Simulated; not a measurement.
# Ti3Si: a test of stability by relaxation, part 2 of 2

The task, for Ti3Si: break the symmetry and see whether a relaxation comes back and disturb the structure and relax it again.

DFT r2SCAN, scalar-relativistic, plane waves, PAW. The steps go on from the part before.

### 7 Single point of the disturbed structure

File input.yaml:

```yaml
crystal:
  lattice:
    - [5.7032857001, 0.0837359546, -0.5731664278]
    - [-2.7791253862, 5.141202025, -0.2226526693]
    - [-0.4586450155, -0.4705267302, 4.6429685004]
  atoms:
    - { symbol: Ti, position: [0.3329940803, 0.1679344939, 0.7511825657] }
    - { symbol: Ti, position: [0.8139835887, 0.1697877816, 0.7455530836] }
    - { symbol: Ti, position: [0.8185791004, 0.6503353375, 0.7580240909] }
    - { symbol: Ti, position: [0.6723593254, 0.8442821062, 0.2467642831] }
    - { symbol: Ti, position: [0.1560856278, 0.8111885207, 0.2552947048] }
    - { symbol: Ti, position: [0.1811576641, 0.3473557875, 0.2442484726] }
    - { symbol: Si, position: [0.3402312292, 0.6742364678, 0.7600918507] }
    - { symbol: Si, position: [0.6846093842, 0.3348795048, 0.2388409485] }
basis:
  ecutwfc: 500
kpoints:
  mp_grid: { grid: [6, 6, 8] }
hamiltonian:
  xc: r2scan
scf:
  occupations: { method: gaussian, width: 0.15 }
output:
  forces: true
  stress: true
  eigenvalues: true
```

Started as:

```
> dft run input.yaml --threads 2 --pin off --max-ram 5120MiB --backend cpu --events-out ev --progress --plain --runs-dir out
```

The log of the run, cut to the lines that bear on the results:

```text
Warning: RAYON_NUM_THREADS=2 ignored (pool sized by the plan → 2); use --threads N
[...]
Pseudopotentials: kind: paw
Pseudopotential: Ti, paw, valence charge 12, recommended cutoff 500 eV (meta_gga), Ti.paw
Pseudopotential: Si, paw, valence charge 4, recommended cutoff 500 eV (meta_gga), Si.paw
Functional definition: r2SCAN
[...]
Crystal: 8 atoms, lattice volume = 134.530 Å³
Basis set: ecut = 500 eV, 3421 PW (Γ), exchange–correlation on 180×180×144 points (64 copies of the dense FFT grid, shifted against one another)
Bands: 48, of which v1, the nominal top of the filled ones, is band 40 counted from 1 (39 counted from 0)
Symmetry: 1 space group operations
Space group: P1 (ITA 1), of the structure as read, at distance tolerance 5.1e-5 Å
k-points: 148 of 288 (time reversal used)
[...]
SCF converged after 12 iterations
Free energy (F): -16305.894324 eV
[...]
E sigma→0 (E₀):  -16305.839749 eV
Entropy (-TS):   -0.109150 eV (-13.644 meV/atom)
Fermi energy:    12.370195 eV
[...]
--- Forces (eV/Å), atoms counted from 1 ---
  atom   1  Ti    -0.82219586    -0.58632083    -0.24792316
  atom   2  Ti     0.42882068    -0.23362554     0.24260401
  atom   3  Ti    -0.44182832     0.23545817    -0.37540638
  atom   4  Ti     0.71531289     0.12461351     0.35563044
  atom   5  Ti     0.45798527     0.70327172     0.19708437
  atom   6  Ti     0.34473924    -0.12705709     0.14962585
  atom   7  Si    -0.59325063    -0.32938319    -0.70566150
  atom   8  Si    -0.08959155     0.21303227     0.38410680
[...]
--- Stress (GPa, compression-positive) ---
       -7.401372       1.364135      10.252059
        1.364135     -11.707936       9.570912
       10.252059       9.570912       0.393293
  P = ⅓ Tr σ = -6.2387 GPa (-62.387 kbar)
--- Band table (eV; the first three rows and the last of 148) ---
[...]
```

It took 52 s on 2 threads of Intel Xeon 6975P-C (Granite Rapids), shared host; peak memory 1.3 GiB.

### 8 Relaxing from there

input.yaml: that of step 7 with these lines changed.

```diff
@@ -26 +26,6 @@
   eigenvalues: true
+relax:
+  adjacent_minimum: "off"
+  f_tol: 0.01
+  max_steps: 80
+  cell: { stress_tol: 0.1 }
```

Started as:

```
> dft run input.yaml --threads 2 --pin off --max-ram 5120MiB --backend cpu --events-out ev --progress --plain --runs-dir out
```

The log of the run:

```text
Warning: RAYON_NUM_THREADS=2 ignored (pool sized by the plan → 2); use --threads N
[... 10 set-up lines as earlier in the session ...]
Crystal: 8 atoms, lattice volume = 134.530 Å³
Basis set: ecut = 500 eV, 3421 PW (Γ), exchange–correlation on 180×180×144 points (64 copies of the dense FFT grid, shifted against one another)
Bands: 48, of which v1, the nominal top of the filled ones, is band 40 counted from 1 (39 counted from 0)
[... 2 set-up lines as earlier in the session ...]
k-points: 148 of 288 (time reversal used)
[... 10 set-up lines as earlier in the session ...]
SCF iter   1: F=—  HF=-16305.724719 eV  |F-HF|=—  |Δ(HF+E_count)|=         —  Δρ=1.49e-2  dr2=3.04e-1  dr2_τ=7.26e-2  ethr=1.77e-3  ⟨swp⟩=7.0  Hψ=29434  notcnv=0
preconditioner: auto → Kerker (q_TF=auto, 2.502 Å⁻¹)  [metal: Δε(μ)=0.005 eV  Ē_g=3.721 eV  σ=0.150 eV  W_gap=0.02  n_scr=34 (ndim 8)  ℏωp=18.1 eV  f_vac=0.000  D(μ)=9.57/eV (n_scr^D=104)]
SCF iter   2: F=—  HF=-16305.890026 eV  |F-HF|=—  |Δ(HF+E_count)|=   1.65e-1  Δρ=6.94e-3  dr2=7.06e-2  dr2_τ=5.40e-3  ethr=3.80e-4  ⟨swp⟩=2.0  Hψ=14362  notcnv=0  defer=137
SCF iter   3: F=—  HF=-16305.896250 eV  |F-HF|=—  |Δ(HF+E_count)|=   6.22e-3  Δρ=6.36e-3  dr2=9.78e-2  dr2_τ=4.59e-3  ethr=8.82e-5  ⟨swp⟩=2.0  Hψ=9923  notcnv=0  defer=137
SCF iter   4: F=—  HF=-16305.892142 eV  |F-HF|=—  |Δ(HF+E_count)|=   4.11e-3  Δρ=2.53e-3  dr2=7.57e-3  dr2_τ=4.96e-4  ethr=8.82e-5  ⟨swp⟩=2.0  Hψ=8512  notcnv=0  defer=137
SCF iter   5: F=—  HF=-16305.894660 eV  |F-HF|=—  |Δ(HF+E_count)|=   2.52e-3  Δρ=1.72e-3  dr2=8.36e-3  dr2_τ=2.77e-4  ethr=9.46e-6  ⟨swp⟩=2.0  Hψ=9113  notcnv=0  defer=137
SCF iter   6: F=—  HF=-16305.894254 eV  |F-HF|=—  |Δ(HF+E_count)|=   4.07e-4  Δρ=4.07e-4  dr2=3.04e-4  dr2_τ=1.51e-5  ethr=9.46e-6  ⟨swp⟩=2.0  Hψ=8047  notcnv=0  defer=137
SCF iter   7: F=—  HF=-16305.894295 eV  |F-HF|=—  |Δ(HF+E_count)|=   4.11e-5  Δρ=1.74e-4  dr2=4.78e-5  dr2_τ=2.79e-6  ethr=3.80e-7  ⟨swp⟩=2.0  Hψ=9395  notcnv=0  defer=137
SCF iter   8: F=—  HF=-16305.894328 eV  |F-HF|=—  |Δ(HF+E_count)|=   3.34e-5  Δρ=2.07e-4  dr2=1.04e-4  dr2_τ=4.46e-6  ethr=5.98e-8  ⟨swp⟩=2.0  Hψ=9345  notcnv=0  defer=137
SCF iter   9: F=—  HF=-16305.894324 eV  |F-HF|=—  |Δ(HF+E_count)|=   3.97e-6  Δρ=9.35e-5  dr2=2.05e-5  dr2_τ=1.64e-7  ethr=5.98e-8  ⟨swp⟩=2.0  Hψ=7925  notcnv=0  defer=137
SCF iter  10: F=—  HF=-16305.894324 eV  |F-HF|=—  |Δ(HF+E_count)|=   3.16e-7  Δρ=3.34e-5  dr2=2.95e-6  dr2_τ=4.96e-8  ethr=2.57e-8  ⟨swp⟩=2.0  Hψ=7623  notcnv=0  defer=137
SCF iter  11: F=—  HF=-16305.894324 eV  |F-HF|=—  |Δ(HF+E_count)|=   8.68e-8  Δρ=1.50e-5  dr2=6.85e-7  dr2_τ=2.50e-8  ethr=3.68e-9  ⟨swp⟩=2.0  Hψ=8209  notcnv=0  defer=137
SCF iter  12: F=-16305.894324 eV  HF=-16305.894324 eV  |F-HF|=2.61e-8  |Δ(HF+E_count)|=   2.24e-8  Δρ=3.91e-6  dr2=3.71e-8  dr2_τ=1.10e-9  ethr=1.25e-10  ⟨swp⟩=9.1  Hψ=26209  notcnv=0
SCF 1 converged in 12 iterations: F = -16305.894324 eV  dr2 = 3.71e-8
relax step   1: F+E_penalty+E_count = -16305.89432393 eV  Δ(F+E_penalty+E_count) = +0.000e0 eV  max|allowed force component| = 8.222e-1 eV/Å  Δτ_max = 0.0000 Å  P = -6.239 GPa  Ω = 134.530 Å³  (12 SCF iters, dr2 threshold 1.00e-7 eV, accepted)
[... from here on, the SCF cycles and remarks between the steps are left out ...]
relax step   2: F+E_penalty+E_count = -16307.04328747 eV  Δ(F+E_penalty+E_count) = -1.149e0 eV  max|allowed force component| = 5.095e-1 eV/Å  Δτ_max = 0.0601 Å  P = -1.609 GPa  Ω = 127.182 Å³  energy of the carried Pulay correction = +3.616e-3 eV  (11 SCF iters, dr2 threshold 8.00e-7 eV, accepted)
relax step   3: F+E_penalty+E_count = -16307.81756592 eV  Δ(F+E_penalty+E_count) = -7.743e-1 eV  max|allowed force component| = 3.646e-1 eV/Å  Δτ_max = 0.1233 Å  P = -0.546 GPa  Ω = 124.746 Å³  energy of the carried Pulay correction = +4.865e-3 eV  (10 SCF iters, dr2 threshold 8.00e-7 eV, accepted)
relax step   4: F+E_penalty+E_count = -16308.22610376 eV  Δ(F+E_penalty+E_count) = -4.085e-1 eV  max|allowed force component| = 2.532e-1 eV/Å  Δτ_max = 0.0822 Å  P = +2.144 GPa  Ω = 121.888 Å³  energy of the carried Pulay correction = +6.364e-3 eV  (10 SCF iters, dr2 threshold 8.00e-7 eV, accepted)
relax step   5: F+E_penalty+E_count = -16308.34962561 eV  Δ(F+E_penalty+E_count) = -1.235e-1 eV  max|allowed force component| = 1.828e-1 eV/Å  Δτ_max = 0.0856 Å  P = -0.078 GPa  Ω = 123.664 Å³  energy of the carried Pulay correction = +5.428e-3 eV  (10 SCF iters, dr2 threshold 8.00e-7 eV, accepted)
relax step   6: F+E_penalty+E_count = -16308.28324468 eV  Δ(F+E_penalty+E_count) = +6.638e-2 eV  max|allowed force component| = 6.644e-1 eV/Å  Δτ_max = 0.1158 Å  P = -0.305 GPa  Ω = 123.784 Å³  energy of the carried Pulay correction = +5.366e-3 eV  (10 SCF iters, dr2 threshold 8.00e-7 eV, rejected (line search))
relax step   7: F+E_penalty+E_count = -16308.38247490 eV  Δ(F+E_penalty+E_count) = -3.285e-2 eV  max|allowed force component| = 1.028e-1 eV/Å  Δτ_max = 0.0605 Å  P = -0.204 GPa  Ω = 123.667 Å³  energy of the carried Pulay correction = +5.427e-3 eV  (14 SCF iters, accepted)
relax step   8: F+E_penalty+E_count = -16308.38717353 eV  Δ(F+E_penalty+E_count) = -4.699e-3 eV  max|allowed force component| = 9.762e-2 eV/Å  Δτ_max = 0.0333 Å  P = +0.376 GPa  Ω = 123.150 Å³  energy of the carried Pulay correction = +5.698e-3 eV  (9 SCF iters, dr2 threshold 6.60e-7 eV, accepted)
relax step   9: F+E_penalty+E_count = -16308.39158306 eV  Δ(F+E_penalty+E_count) = -4.410e-3 eV  max|allowed force component| = 2.608e-2 eV/Å  Δτ_max = 0.0144 Å  P = +0.004 GPa  Ω = 123.442 Å³  energy of the carried Pulay correction = +5.544e-3 eV  (7 SCF iters, dr2 threshold 8.00e-7 eV, accepted)
relax step  10: F+E_penalty+E_count = -16308.39175070 eV  Δ(F+E_penalty+E_count) = -1.676e-4 eV  max|allowed force component| = 4.004e-3 eV/Å  Δτ_max = 0.0038 Å  P = +0.035 GPa  Ω = 123.424 Å³  energy of the carried Pulay correction = +5.554e-3 eV  (7 SCF iters, dr2 threshold 4.25e-8 eV, accepted)
relax step  11: F+E_penalty+E_count = -16308.39004637 eV  Δ(F+E_penalty+E_count) = +1.704e-3 eV  max|allowed force component| = 4.054e-3 eV/Å  Δτ_max = 0.0000 Å  P = +0.000 GPa  Ω = 123.424 Å³  stress off target by 5.02e-2 GPa  SCF on the basis re-selected at this cell (its energy is not comparable with the rows above)  (8 SCF iters)
basis re-selected at this cell: Δ(F+E_penalty+E_count) = +1.704e-3 eV, ΔP = -0.035 GPa vs the last step (what re-selecting the basis moved, of the pressure what is left beyond the Pulay correction that the steps carried, after the strain that the cell walked since its last selection, with what the two solves' SCF thresholds leave and, on support functions, any second-order correction that the steps lacked; it is no measure of the basis error at this ecutwfc). The dense FFT grid was sized anew with the basis: this SCF ran on 45×40×36 points, the steps before it on 45×45×36, so part of this shift can come from that change (see relax.cell in the input reference). This SCF's stress stands 5.02e-2 GPa from its target on what of the cell is left free (relax.cell.stress_tol is 1.00e-1 GPa) and its largest allowed force component is 4.05e-3 eV/Å (relax.f_tol is 1.00e-2 eV/Å): within both
SCF converged after 8 iterations
Free energy (F): -16308.390046 eV
Harris-Foulkes:  -16308.390046 eV  (|F-HF|=1.16e-10)
Internal energy: -16308.336233 eV  (E = F + TS)
E sigma→0 (E₀):  -16308.363140 eV
Entropy (-TS):   -0.053813 eV (-6.727 meV/atom)
Fermi energy:    13.813975 eV
--- Per-component energies (eV) ---
  E_band       = -923.825842
  E_kinetic    = 1729.629529
  E_local      = -5181.487338  (includes V_loc(G=0)·N_el)
  E_nonlocal   = 94.557655
  E_hartree    = 2184.755166
  E_xc         = -666.147160
  E_vxc        = -904.802963  (∫ρ·V_xc dr)
  E_paw        = -7382.183004  (= ΣΔE_a)
  E_vpaw       = -1090.257962  (= ΣTr[D̂ρ^β])
  E_aug_tail   = 0.000559  (compensation charges beyond the density's cutoff)
  E_vtau       = 59.024464  (kinetic-family band-sum trace: ∫τ·v_τ [+ j·A + Jᵃ·Aᵃ] dr)
  E_ewald      = -7085.788031
  E_core_change = -1.673609  (= ΣΔE_core)
  E_smearing   = -0.053813  (= −TS)
  E_closure    = -0.000000  (closes the sum)
  Σ components = -16308.390046   (vs F -16308.390046, Δ=0.00e0)
--- Forces (eV/Å), atoms counted from 1 ---
  atom   1  Ti    -0.00405440    -0.00237304    -0.00018558
  atom   2  Ti     0.00259284    -0.00335967     0.00045058
  atom   3  Ti    -0.00089423     0.00357321     0.00008693
  atom   4  Ti     0.00368266     0.00246321     0.00006882
  atom   5  Ti    -0.00247777     0.00356983    -0.00030001
  atom   6  Ti     0.00105550    -0.00365620    -0.00020980
  atom   7  Si    -0.00077919    -0.00119888     0.00040041
  atom   8  Si     0.00087448     0.00098148    -0.00031135
  max |Σ_I F_I| component: 1.17e-7 eV/Å
--- Stress (GPa, compression-positive) ---
        0.019583       0.024037       0.021173
        0.024037      -0.034396       0.019054
        0.021173       0.019054       0.016188
  P = ⅓ Tr σ = 0.0005 GPa (0.005 kbar)
--- Band table (eV; the first three rows and the last of 148) ---
  k-point 0: bands = ["-45.2015", "-45.1317", "-45.0540", "-45.0233", "-45.0209", "-44.9290", "-20.7275", "-20.7057", "-20.5684", "-20.5465", "-20.5419", "-20.5039", "-20.4714", "-20.4683", "-20.4352", "-20.3033", "-20.2670", "-20.0806", "-20.0488", "-20.0482", "-20.0316", "-19.9905", "-19.8938", "-19.8402", "3.6211", "5.7842", "9.9929", "10.1688", "10.5357", "10.6697", "10.7658", "11.1827", "11.5810", "11.8164", "12.1829", "12.2511", "12.4865", "12.5151", "13.2427", "13.4809", "13.8623", "14.2125", "14.4975", "15.0332", "15.2893", "15.3000", "15.7011", "16.1937"]
[... 3 lines left out ...]
--- Relaxed structure (10 steps of the walk, 9 accepted, 1 SCFs on fresh bases) ---
  F+E_penalty+E_count = -16308.39004637 eV   max|allowed force component| = 4.054e-3 eV/Å   (the final SCF, on the basis selected at the relaxed cell)
  cell:  # Å, volume = 123.4243 Å³
    - [5.757013862459447, 0.1907775108228883, 0.017214222151962222]
    - [-2.7032802353509227, 4.694599962927797, -0.003493328936508361]
    - [-0.014267097419933872, -0.005293439892830931, 4.481166081644291]
  atoms:
    - { symbol: Ti, position: [0.3776880924099767, 0.1888237789542807, 0.7499685031224862] }
    - { symbol: Ti, position: [0.8517730406644074, 0.1764693114402129, 0.7499791069465795] }
    - { symbol: Ti, position: [0.8516764415085533, 0.675198608657313, 0.7500012920133108] }
    - { symbol: Ti, position: [0.622315797087855, 0.8111751484905388, 0.25003423621728776] }
    - { symbol: Ti, position: [0.14822319342769627, 0.8235273760556351, 0.2500179658883774] }
    - { symbol: Ti, position: [0.14832258056659356, 0.32480206553574664, 0.25000047804168424] }
    - { symbol: Si, position: [0.32830781733010234, 0.664171702320994, 0.7500013328061638] }
    - { symbol: Si, position: [0.6716930371048152, 0.3358320085452791, 0.24999708486410974] }
```

Run time: 9.7 min. Hardware: 2 threads of Intel Xeon 6975P-C (Granite Rapids), shared host; peak memory 1.4 GiB.

Relaxation path:

| step | energy from step 1 (eV/cell) | largest force component (eV/Å) | pressure (GPa) | volume (Å³) |
| --- | --- | --- | --- | --- |
| 1 | 0.0000 | 0.8222 | -6.24 | 134.53 |
| 2 | -1.1490 | 0.5095 | -1.61 | 127.18 |
| 3 | -1.9232 | 0.3646 | -0.55 | 124.75 |
| 4 | -2.3318 | 0.2532 | 2.14 | 121.89 |
| 5 | -2.4553 | 0.1828 | -0.08 | 123.66 |
| 6 | -2.3889 | 0.6644 | -0.31 | 123.78 |
| 7 | -2.4882 | 0.1028 | -0.20 | 123.67 |
| 8 | -2.4928 | 0.0976 | 0.38 | 123.15 |
| 9 | -2.4973 | 0.0261 | 0.00 | 123.44 |
| 10 | -2.4974 | 0.0040 | 0.04 | 123.42 |
| 11 | -2.4957 | 0.0041 | 0.00 | 123.42 |

Step 1 is the start. Step 11 repeats the geometry before it on a plane-wave basis chosen anew for that cell, so its energy need not be comparable with the rows above. Step 6 was tried and not accepted.

|  | before | after | change |
| --- | --- | --- | --- |
| a (Å) | 5.733 | 5.760 | +0.5 % |
| b (Å) | 5.849 | 5.417 | -7.4 % |
| c (Å) | 4.689 | 4.481 | -4.4 % |
| α (°) | 94.56 | 90.00 | -4.8 % |
| β (°) | 101.41 | 90.01 | -11.2 % |
| γ (°) | 117.14 | 118.04 | +0.8 % |
| volume (Å³/atom) | 16.82 | 15.43 | -8.3 % |
| shortest distance (Å) | 2.453 | 2.693 | +9.8 % |
| space group (0.01 Å) | P1 | Cmcm | changed |

### 9 Outcome

This closing draws on all 2 parts. Changes of volume or cell count from the first structure of part 1.

| quantity | value |
| --- | --- |
| cost of the disturbance (test of stability by relaxation, step 3) | 1629.8 meV/atom |
| end of the relaxation, from the reference (test of stability by relaxation, step 3) | -8.7 meV/atom |
| final space group (test of stability by relaxation, step 3) | Cmcm (tolerance 0.05 Å; reference P6_3/mmc) |
| volume change (test of stability by relaxation, step 3) | +0.46 % |
| cost of the disturbance (test of stability by relaxation, step 6) | 300.6 meV/atom |
| end of the relaxation, from the reference (test of stability by relaxation, step 6) | -11.3 meV/atom |
| final space group (test of stability by relaxation, step 6) | Cmcm (tolerance 0.05 Å; reference P6_3/mmc) |
| volume change (test of stability by relaxation, step 6) | -0.12 % |

What this shows: Test of stability by relaxation, step 3: it ends 8.7 meV/atom below the reference in Cmcm: the more symmetric structure was not the lowest nearby. Test of stability by relaxation, step 6: it ends 11.3 meV/atom below the reference in Cmcm: the more symmetric structure was not the lowest nearby.
